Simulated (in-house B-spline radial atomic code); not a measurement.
# Am⁸⁵⁺: excited configurations

Wanted: excitation energies of Am⁸⁵⁺ as differences of total energies (ΔSCF).

The numbers are computed with in-house B-spline radial atomic code version 1 (Dirac-Hartree-Fock, average of configuration, Fermi nucleus, basis-set limit), except any that are marked as measured or tabulated.

### 1 The atom as given

```
element       : americium (Z = 95)
charge        : +85
electrons     : 10
configuration : [He] 2s2 2p6
Hamiltonian   : Dirac-Coulomb
nucleus       : Fermi, rms radius 5.905 fm
```

The outer shells:

[He] 2s2 2p6
```
[He] core
2s [↑↓]
2p [↑↓][↑↓][↑↓]
```

Input settings:

```ini
Z = 95
electrons = 10.0
configuration = [He] 2s2 2p6
hamiltonian = dirac
method = hf
spin_polarised = False
nucleus = fermi
rms_radius = 5.9048
mass_number = 243
atomic_mass = 243.061379889
speed_of_light = 137.035999084
```

From the earlier run of the reference: total energy -19595.047250 hartree. Levels, eight at most:

| orbital | occupation | energy (eV) | <r> (bohr) |
| --- | --- | --- | --- |
| 1s1/2 | 2 | -135036.8 | 0.01300 |
| 2s1/2 | 2 | -32535.7 | 0.05303 |
| 2p1/2 | 2 | -31815.2 | 0.04273 |
| 2p3/2 | 4 | -27168.4 | 0.05290 |

### 2 Run with [He] 2s2 2p5 4p1

Input settings:

```ini
Z = 95
electrons = 10.0
configuration = [He] 2s2 2p5 4p1
hamiltonian = dirac
method = hf
spin_polarised = False
nucleus = fermi
rms_radius = 5.9048
mass_number = 243
atomic_mass = 243.061379889
speed_of_light = 137.035999084
```

### 3 Run with [He] 2s1 2p6 3d1

Changes to the settings of step 2:

```diff
@@ -2,3 +2,3 @@
 electrons = 10.0
-configuration = [He] 2s2 2p5 4p1
+configuration = [He] 2s1 2p6 3d1
 hamiltonian = dirac
```

### 4 [He] 2s2 2p5 3d1

Changes to the settings of step 3:

```diff
@@ -2,3 +2,3 @@
 electrons = 10.0
-configuration = [He] 2s1 2p6 3d1
+configuration = [He] 2s2 2p5 3d1
 hamiltonian = dirac
```

### 5 Configuration [He] 2s2 2p5 5g1

Changes to the settings of step 4:

```diff
@@ -2,3 +2,3 @@
 electrons = 10.0
-configuration = [He] 2s2 2p5 3d1
+configuration = [He] 2s2 2p5 5g1
 hamiltonian = dirac
```

### 6 Configuration [He] 2s1 2p6 5g1

Changes to the settings of step 5:

```diff
@@ -2,3 +2,3 @@
 electrons = 10.0
-configuration = [He] 2s2 2p5 5g1
+configuration = [He] 2s1 2p6 5g1
 hamiltonian = dirac
```

Before running: How far above the reference does each configuration lie (order and size, in eV)?

As calculated:

| net move | configuration | energy above the reference (eV) | with Breit, QED, recoil (eV) | largest <r> (bohr) |
| --- | --- | --- | --- | --- |
| 2p → 3d | [He] 2s2 2p5 3d1 | 17183.3 | 17113.9 | 0.118 |
| 2s → 3d | [He] 2s1 2p6 3d1 | 21003.1 | 20897.7 | 0.118 |
| 2p → 4p | [He] 2s2 2p5 4p1 | 21895.0 | 21826.1 | 0.251 |
| 2p → 5g | [He] 2s2 2p5 5g1 | 24665.0 | 24588.5 | 0.317 |
| 2s → 5g | [He] 2s1 2p6 5g1 | 28484.0 | 28371.0 | 0.317 |

Quantum defects of the promoted electron, δ = n − ζ/√(−2ε) with ζ = 86 and ε its orbital energy in hartree:

| promotion | δ |
| --- | --- |
| 2p → 3d | 0.046 |
| 2s → 3d | 0.046 |
| 2p → 4p | 0.158 |
| 2p → 5g | 0.014 |
| 2s → 5g | 0.014 |

The lowest of them is 2p → 3d at 17183.3 eV and the highest 2s → 5g at 28484.0 eV. Koopmans' estimate of the ionisation threshold is 27168.4 eV; 1 configuration exceeds it by over 2 % and could autoionise. Of those tabulated, the defect is largest for 4p (0.16) and least for 5g (0.01). Two partly filled shells share a symmetry and can mix in the average, which may lower the energy, for: 2p → 4p. These are averages over configurations, without correlation, not spectroscopic levels.

Time and hardware: 6 timed runs behind this needed 0.39 to 0.61 s of wall time each (median 0.53 s), on one thread (processor not recorded).
